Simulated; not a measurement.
# W3N4 (111): surface energy and levels, part 3 of 3

Aim: for W3N4, compute energy, relaxation and work function or band edges of the (111) face.

DFT PBE, scalar-relativistic, plane waves, PAW. Earlier steps stand in the parts before.

### Step 5. Relaxing the (111) slab

input.yaml reads:

```yaml
crystal:
  lattice:
    - [5.9625177577, 0.0, 0.0]
    - [-2.9812588789, 5.1636918487, 0.0]
    - [0.0, 0.0, 27.1709384072]
  atoms:
    - { symbol: "N", position: [0.3333333333, 0.6666666667, 0.2760302161] }
    - { symbol: "N", position: [0.8333333333, 0.1666666667, 0.2760302161] }
    - { symbol: "N", position: [0.8333333333, 0.6666666667, 0.2760302161] }
    - { symbol: "N", position: [0.3333333333, 0.1666666667, 0.2760302161] }
    - { symbol: W, position: [0.6666666667, 0.8333333333, 0.3208241729] }
    - { symbol: W, position: [0.1666666667, 0.8333333333, 0.3208241729] }
    - { symbol: W, position: [0.1666666667, 0.3333333333, 0.3208241729] }
    - { symbol: "N", position: [0.0, 0.0, 0.3656181297] }
    - { symbol: "N", position: [0.5, 0.5, 0.3656181297] }
    - { symbol: "N", position: [0.5, 0.0, 0.3656181297] }
    - { symbol: "N", position: [0.0, 0.5, 0.3656181297] }
    - { symbol: W, position: [0.3333333333, 0.1666666667, 0.4104120864] }
    - { symbol: W, position: [0.8333333333, 0.1666666667, 0.4104120864] }
    - { symbol: W, position: [0.8333333333, 0.6666666667, 0.4104120864] }
    - { symbol: "N", position: [0.6666666667, 0.3333333333, 0.4552060432] }
    - { symbol: "N", position: [0.1666666667, 0.8333333333, 0.4552060432] }
    - { symbol: "N", position: [0.1666666667, 0.3333333333, 0.4552060432] }
    - { symbol: "N", position: [0.6666666667, 0.8333333333, 0.4552060432] }
    - { symbol: W, position: [0.0, 0.5, 0.5] }
    - { symbol: W, position: [0.5, 0.5, 0.5] }
    - { symbol: W, position: [0.5, 0.0, 0.5] }
    - { symbol: "N", position: [0.3333333333, 0.6666666667, 0.5447939568] }
    - { symbol: "N", position: [0.8333333333, 0.1666666667, 0.5447939568] }
    - { symbol: "N", position: [0.8333333333, 0.6666666667, 0.5447939568] }
    - { symbol: "N", position: [0.3333333333, 0.1666666667, 0.5447939568] }
    - { symbol: W, position: [0.6666666667, 0.8333333333, 0.5895879136] }
    - { symbol: W, position: [0.1666666667, 0.8333333333, 0.5895879136] }
    - { symbol: W, position: [0.1666666667, 0.3333333333, 0.5895879136] }
    - { symbol: "N", position: [0.0, 0.0, 0.6343818703] }
    - { symbol: "N", position: [0.5, 0.5, 0.6343818703] }
    - { symbol: "N", position: [0.5, 0.0, 0.6343818703] }
    - { symbol: "N", position: [0.0, 0.5, 0.6343818703] }
    - { symbol: W, position: [0.3333333333, 0.1666666667, 0.6791758271] }
    - { symbol: W, position: [0.8333333333, 0.1666666667, 0.6791758271] }
    - { symbol: W, position: [0.8333333333, 0.6666666667, 0.6791758271] }
    - { symbol: "N", position: [0.6666666667, 0.3333333333, 0.7239697839] }
    - { symbol: "N", position: [0.1666666667, 0.8333333333, 0.7239697839] }
    - { symbol: "N", position: [0.1666666667, 0.3333333333, 0.7239697839] }
    - { symbol: "N", position: [0.6666666667, 0.8333333333, 0.7239697839] }
basis:
  ecutwfc: 420
kpoints:
  mp_grid: { grid: [6, 6, 1] }
hamiltonian:
  xc: pbe
scf:
  occupations: { method: gaussian, width: 0.1 }
output:
  forces: true
  eigenvalues: true
  write_density: true
  write_potential: true
  elf: true
  volumetric_format: npy
relax:
  adjacent_minimum: "off"
  f_tol: 0.02
  max_steps: 60
efield:
  axis: 3
  dipole_correction: true
  ramp_width: 0.04
```

Launch:

```console
$ dft run input.yaml --threads 4 --pin off --max-ram 10240MiB --backend cpu --events-out ev --progress --plain --runs-dir out
```

The log of the run:

```text
Warning: RAYON_NUM_THREADS=4 ignored (pool sized by the plan → 4); use --threads N
Engine: dft, x86_64-unknown-linux-gnu
Pseudopotentials: kind: paw
Pseudopotential: N, paw, valence charge 5, recommended cutoff 420 eV (normal), N.paw
Pseudopotential: W, paw, valence charge 14, recommended cutoff 420 eV (normal), W.paw
Functional definition: PBE
  parameter kappa = 0.804
  parameter beta = 0.06672455060314922
  exchange = pbe_x(kappa = kappa, mu = beta*pi^2/3)
  correlation = pbe_c(beta = beta)
Crystal: 39 atoms, lattice volume = 836.555 Å³
Basis set: ecut = 420 eV, 16303 PW (Γ), exchange–correlation on 80×80×384 points (8 copies of the dense FFT grid, shifted against one another)
Bands: 204, of which v1, the nominal top of the filled ones, is band 165 counted from 1 (164 counted from 0)
Symmetry: 6 space group operations
k-points: 7 of 36 (time reversal used)
Non-local potential: N, projectors of the file, l = 0: 2, l = 1: 2, l = 2: 1
Non-local potential: W, projectors of the file, l = 0: 3, l = 1: 2, l = 2: 2, l = 3: 1
PAW form: soft (Blöchl's): semilocal exchange-correlation on the pseudo side does not see the compensation charge
PAW one-centre angular grid: N, 110 points (default); XC on 64 Gauss nodes
PAW one-centre angular grid: W, 590 points (default); XC on 64 Gauss nodes
Initial density: superposition of atomic densities (neutral atoms: chi_scale 0, normalization atom), corrected by the library's trained network
Initial wavefunctions: pseudopotential atomic-orbital guess
Functional: x = pbe(κ = 0.804, μ = 0.2195149727645171), c = pbe(β = 0.06672455060314922)
SCF iter   1: F=—  HF=-164978.846521 eV  |F-HF|=—  |Δ(HF+E_count)|=         —  Δρ=1.07e-2  dr2=3.72e0  ethr=1.77e-3  p=0.000 e·Å  D=2.42e-13 V/Å  ΔV_dip=-0.00 eV  dr2_dipole=2.62e-5  V_vac-E_F(+/−)=7.44/7.45 eV  ⟨swp⟩=8.3  Hψ=6935  notcnv=0
efield: sawtooth ramp at fractional position 0.9800 (placed from the atoms, in the widest stretch of the axis that holds none; the zero of the levels goes with the place), width 0.0400; the density the first Hamiltonian is built on has a dipole p = 0.000 e·Å; the dipole correction subtracts the counter field D = 2.42e-13 V/Å, which shifts the + side's vacuum level by -0.00 eV against the − side's; the planar-averaged density in the ramp window peaks in size at 4.1e-5 e/Å³
preconditioner: auto → LDOS  [metal: Δε(μ)=0.096 eV  Ē_g=8.628 eV  σ=0.100 eV  W_gap=0.45  n_scr=176 (ndim 8)  ℏωp=18.6 eV  f_vac=0.466  D(μ)=15.12/eV (n_scr^D=80)  β→1.0]
SCF iter   2: F=—  HF=-164978.621899 eV  |F-HF|=—  |Δ(HF+E_count)|=   2.25e-1  Δρ=6.22e-3  dr2=8.46e-1  ethr=1.13e-3  p=-0.000 e·Å  D=-6.57e-5 V/Å  ΔV_dip=0.00 eV  dr2_dipole=3.33e-5  V_vac-E_F(+/−)=7.66/7.65 eV  ⟨swp⟩=2.0  Hψ=1763  notcnv=0  defer=199
SCF iter   3: F=—  HF=-164978.562987 eV  |F-HF|=—  |Δ(HF+E_count)|=   5.89e-2  Δρ=2.07e-3  dr2=7.97e-2  ethr=2.56e-4  p=-0.000 e·Å  D=-1.37e-5 V/Å  ΔV_dip=0.00 eV  dr2_dipole=2.64e-6  V_vac-E_F(+/−)=7.58/7.58 eV  ⟨swp⟩=2.4  Hψ=1850  notcnv=0  defer=199
SCF iter   4: F=—  HF=-164978.559805 eV  |F-HF|=—  |Δ(HF+E_count)|=   3.18e-3  Δρ=3.73e-4  dr2=1.28e-3  ethr=2.42e-5  p=-0.000 e·Å  D=-5.84e-6 V/Å  ΔV_dip=0.00 eV  dr2_dipole=4.14e-7  V_vac-E_F(+/−)=7.60/7.60 eV  ⟨swp⟩=3.0  Hψ=1919  notcnv=0  defer=199
SCF iter   5: F=—  HF=-164978.561651 eV  |F-HF|=—  |Δ(HF+E_count)|=   1.85e-3  Δρ=1.27e-4  dr2=1.17e-4  ethr=3.88e-7  p=-0.000 e·Å  D=-2.31e-6 V/Å  ΔV_dip=0.00 eV  dr2_dipole=6.98e-8  V_vac-E_F(+/−)=7.59/7.59 eV  ⟨swp⟩=3.0  Hψ=3211  notcnv=0  defer=185
SCF iter   6: F=—  HF=-164978.561759 eV  |F-HF|=—  |Δ(HF+E_count)|=   1.08e-4  Δρ=3.99e-5  dr2=2.44e-5  ethr=3.54e-8  p=-0.000 e·Å  D=-2.62e-7 V/Å  ΔV_dip=0.00 eV  dr2_dipole=8.29e-10  V_vac-E_F(+/−)=7.59/7.59 eV  ⟨swp⟩=2.7  Hψ=2169  notcnv=0  defer=185
SCF iter   7: F=-164978.561763 eV  HF=-164978.561762 eV  |F-HF|=1.08e-6  |Δ(HF+E_count)|=   3.33e-6  Δρ=1.32e-5  dr2=1.72e-6  ethr=3.03e-9  p=-0.000 e·Å  D=-1.54e-7 V/Å  ΔV_dip=0.00 eV  dr2_dipole=1.17e-10  V_vac-E_F(+/−)=7.59/7.59 eV  ⟨swp⟩=24.9  Hψ=18800  notcnv=0
[... 62 lines left out ...]
  atom  24  N     -0.00000000     0.00210846     0.00677594
  atom  25  N     -0.00182598    -0.00105423     0.00677594
  atom  26  W     -0.00086701    -0.00050057     0.00707999
  atom  27  W      0.00086701    -0.00050057     0.00707999
  atom  28  W     -0.00000000     0.00100114     0.00707999
  atom  29  N     -0.00000000     0.00000000    -0.00673197
  atom  30  N     -0.00163796     0.00094568    -0.00025071
  atom  31  N      0.00000000    -0.00189135    -0.00025071
  atom  32  N      0.00163796     0.00094568    -0.00025071
  atom  33  W      0.00005008     0.00002891     0.00012450
  atom  34  W     -0.00005008     0.00002891     0.00012450
  atom  35  W      0.00000000    -0.00005783     0.00012450
  atom  36  N      0.00000000     0.00000000    -0.00314841
  atom  37  N     -0.00321523     0.00185631    -0.00542831
  atom  38  N      0.00000000    -0.00371263    -0.00542831
  atom  39  N      0.00321523     0.00185631    -0.00542831
  max |Σ_I F_I| component: 7.02e-6 eV/Å
--- Band table (eV; the first three rows and the last of 7) ---
[... 4 lines left out ...]
--- Relaxed structure (11 steps of the walk, 10 accepted, 0 SCFs on fresh bases) ---
  F+E_penalty+E_count = -164987.51032647 eV   max|allowed force component| = 1.004e-2 eV/Å
  atoms:
    - { symbol: N, position: [0.3333333333333333, 0.6666666666666669, 0.27708729835815965] }
    - { symbol: N, position: [0.8478424732344267, 0.15215752676557337, 0.2804967249376317] }
    - { symbol: N, position: [0.8478424732344267, 0.6956849464688536, 0.2804967249376317] }
    - { symbol: N, position: [0.3043150535311465, 0.15215752676557331, 0.2804967249376317] }
    - { symbol: W, position: [0.6638215970994822, 0.8319107985497409, 0.31235223383659966] }
    - { symbol: W, position: [0.16808920145025893, 0.8319107985497413, 0.31235223383659966] }
    - { symbol: W, position: [0.1680892014502589, 0.3361784029005178, 0.31235223383659966] }
    - { symbol: N, position: [-8.831819649522978e-19, -1.5625848831851385e-18, 0.3611158545170345] }
    - { symbol: N, position: [0.5018682200084132, 0.4981317799915868, 0.36737897373809714] }
    - { symbol: N, position: [0.5018682200084131, 0.003736440016826365, 0.36737897373809714] }
    - { symbol: N, position: [-0.0037364400168264644, 0.4981317799915868, 0.36737897373809714] }
    - { symbol: W, position: [0.3147030076067351, 0.1573515038033676, 0.40879074062591975] }
    - { symbol: W, position: [0.8426484961966326, 0.15735150380336757, 0.40879074062591975] }
    - { symbol: W, position: [0.8426484961966325, 0.6852969923932649, 0.40879074062591975] }
    - { symbol: N, position: [0.6666666666666667, 0.33333333333333337, 0.45309675358832135] }
    - { symbol: N, position: [0.16722702239831497, 0.8327729776016851, 0.4568407892053452] }
    - { symbol: N, position: [0.16722702239831497, 0.33445404479662993, 0.4568407892053452] }
    - { symbol: N, position: [0.6655459552033702, 0.8327729776016853, 0.4568407892053452] }
    - { symbol: W, position: [-0.00014393021190348132, 0.4999280348940484, 0.49999870951053266] }
    - { symbol: W, position: [0.5000719651059518, 0.49992803489404836, 0.49999870951053266] }
    - { symbol: W, position: [0.5000719651059519, 0.0001439302119035487, 0.49999870951053266] }
    - { symbol: N, position: [0.3333333333333333, 0.6666666666666669, 0.5468554036363239] }
    - { symbol: N, position: [0.8327766607584502, 0.16722333924154972, 0.5431831426844338] }
    - { symbol: N, position: [0.8327766607584504, 0.6655533215169008, 0.5431831426844338] }
    - { symbol: N, position: [0.33444667848309934, 0.16722333924154972, 0.5431831426844338] }
    - { symbol: W, position: [0.6851730722002074, 0.8425865361001037, 0.5912115318588254] }
    - { symbol: W, position: [0.15741346389989624, 0.8425865361001038, 0.5912115318588254] }
    - { symbol: W, position: [0.1574134638998963, 0.3148269277997926, 0.5912115318588254] }
    - { symbol: N, position: [6.315226414413185e-19, 1.4668243295749495e-18, 0.6388614083173941] }
    - { symbol: N, position: [0.4981303353806614, 0.5018696646193387, 0.632625946702048] }
    - { symbol: N, position: [0.4981303353806614, -0.0037393292386771887, 0.632625946702048] }
    - { symbol: N, position: [0.0037393292386770915, 0.5018696646193385, 0.632625946702048] }
    - { symbol: W, position: [0.3361986087205147, 0.1680993043602574, 0.6876459631803608] }
    - { symbol: W, position: [0.8319006956397426, 0.1680993043602574, 0.6876459631803608] }
    - { symbol: W, position: [0.8319006956397426, 0.6638013912794855, 0.6876459631803608] }
    - { symbol: N, position: [0.6666666666666667, 0.33333333333333337, 0.7229184070400495] }
    - { symbol: N, position: [0.15215084729898698, 0.8478491527010131, 0.7194968685677793] }
    - { symbol: N, position: [0.15215084729898698, 0.304301694597974, 0.7194968685677793] }
    - { symbol: N, position: [0.695698305402026, 0.847849152701013, 0.7194968685677793] }
```

Wall time 4 min (4 threads of Intel Xeon 6975P-C (Granite Rapids), shared host); peak memory 3.5 GiB.

Relaxation path:

```
step  energy from step 1 (eV/cell)  largest force component (eV/Å)
   1                        0.0000                          6.3249
   2                       -7.6304                          2.8254
   3                       -8.0918                          2.7003
   4                       -8.8068                          0.5086
   5                       -8.8707                          0.3329
   6                       -8.8103                          0.9498
   7                       -8.9361                          0.1165
   8                       -8.9413                          0.1673
   9                       -8.9478                          0.0596
  10                       -8.9482                          0.0282
  11                       -8.9486                          0.0100
```

Step 1 is the start. Step 6 was tried and not accepted.

This gives work function 6.01 eV.

Plane-averaged electrostatic potential energy of an electron across the slab, counted from the Fermi level:

z (Å), V (eV) and a bar:
```
     1.70       6.01 ##############################
     2.26       6.01 ##############################
     2.55       6.01 ##############################
     3.11       6.01 ##############################
     3.68       6.01 ##############################
     4.25       6.01 ##############################
     4.53       6.01 ##############################
     5.09       6.01 ##############################
     5.66       5.98 ##############################
     5.94       5.92 ##############################
     6.51       5.36 #############################
     7.08       0.47 ######################
     7.64     -11.19 ######
     7.92     -14.11 ##
     8.49     -15.32 
     9.06      -8.84 #########
     9.34      -5.32 ##############
     9.91      -9.21 #########
    10.47     -10.01 #######
    11.04     -15.15 
    11.32     -14.29 #
    11.89      -8.17 ##########
    12.45     -10.30 #######
    12.74      -9.62 ########
    13.30     -13.98 ##
    13.87     -13.97 ##
    14.43      -9.61 ########
    14.72     -10.30 #######
    15.28      -8.18 ##########
    15.85     -14.29 #
    16.13     -15.15 
    16.70     -10.01 #######
    17.26      -9.22 #########
    17.83      -5.32 ##############
    18.11      -8.84 #########
    18.68     -15.32 
    19.25     -14.11 ##
    19.53     -11.18 ######
    20.10       0.47 ######################
    20.66       5.36 #############################
    21.23       5.92 ##############################
    21.51       5.98 ##############################
    22.08       6.01 ##############################
    22.64       6.01 ##############################
    22.93       6.01 ##############################
    23.49       6.01 ##############################
    24.06       6.01 ##############################
    24.62       6.01 ##############################
    24.91       6.01 ##############################
    25.47       6.01 ##############################
```

Density in a lattice plane of the grid's cell (edges 5.96 and 27.17 Å, at 0.152 of the third edge), which holds N and W.

Ten even steps from ' ' (0.00 e/Å³) to '@' (5.19 e/Å³):
```
            
            
            
            
            
....@@....@@
..  ..    ..
....        
    **    **
      ::..  
            
..::@@  ..@@
..          
....--    --
            
            
            
            
            
            
```
Columns run along the first of these edges and rows up along the second, over one cell in 6 and 20 even steps from the bottom left corner. Atoms in the plane (fractional): N at (0.85, 0.28), N at (0.30, 0.28), W at (0.31, 0.41), W at (0.84, 0.41), N at (0.83, 0.54), N at (0.33, 0.54), W at (0.34, 0.69), W at (0.83, 0.69).

ELF in the same plane.

Ten even steps from ' ' (0.00) to '@' (0.82):
```
            
            
            
            
====..==--..
----**::::**
**++::++==::
----::::::::
++**--**##--
    ====--==
++==::++==::
--====::::--
**++..##**..
--==%%::==%%
==++@@::==@@
            
            
            
            
            
```
Columns run along the first of these edges and rows up along the second, over one cell in 6 and 20 even steps from the bottom left corner. Atoms in the plane (fractional): N at (0.85, 0.28), N at (0.30, 0.28), W at (0.31, 0.41), W at (0.84, 0.41), N at (0.83, 0.54), N at (0.33, 0.54), W at (0.34, 0.69), W at (0.83, 0.69).

Both are smooth fields of the valence electrons: close to the nuclei they are not physical.

The highest ELF values outside the cores: 0.87 beside N, off the lines to its neighbours, 0.7 Å from N; 0.84 in the shell around N, 0.7 Å from N.

### Step 6. Surface energy and levels of (111)

|  | as cut | relaxed |
| --- | --- | --- |
| work function | 7.59 eV | 6.01 eV |
| dipole along +c (e·Å/cell) | 0.000 | 0.000 |

How the layers moved (bottom to top):

| plane | atoms | spacing to the next, as cut (Å) | relaxed (Å) | change (%) | rumpling (Å) |
| --- | --- | --- | --- | --- | --- |
| 1 | N4 | 1.217 | 0.889 | -27.0 | 0.093 |
| 2 | W3 | 1.217 | 1.453 | +19.3 | 0.000 |
| 3 | N4 | 1.217 | 1.168 | -4.1 | 0.170 |
| 4 | W3 | 1.217 | 1.280 | +5.2 | 0.000 |
| 5 | N4 | 1.217 | 1.198 | -1.6 | 0.102 |
| 6 | W3 | 1.217 | 1.198 | -1.5 | 0.000 |
| 7 | N4 | 1.217 | 1.280 | +5.2 | 0.100 |
| 8 | W3 | 1.217 | 1.168 | -4.1 | 0.000 |
| 9 | N4 | 1.217 | 1.453 | +19.3 | 0.169 |
| 10 | W3 | 1.217 | 0.889 | -27.0 | 0.000 |
| 11 | N4 |  |  |  | 0.093 |

### Step 7. Results

This closing draws on all 3 parts.

```
                               quantity               value
          slab (111), cut with N on top  not stoichiometric
work function, (111), cut with N on top             6.01 eV
```

The outermost spacing at the top of (111) contracts by 27.0 %, and relaxation gains 2.329 J/m² a face. The top plane rumples by 0.09 Å. This cut is not stoichiometric (W5N8); a surface energy would need chemical potentials. The runs treat W without spin-orbit coupling.
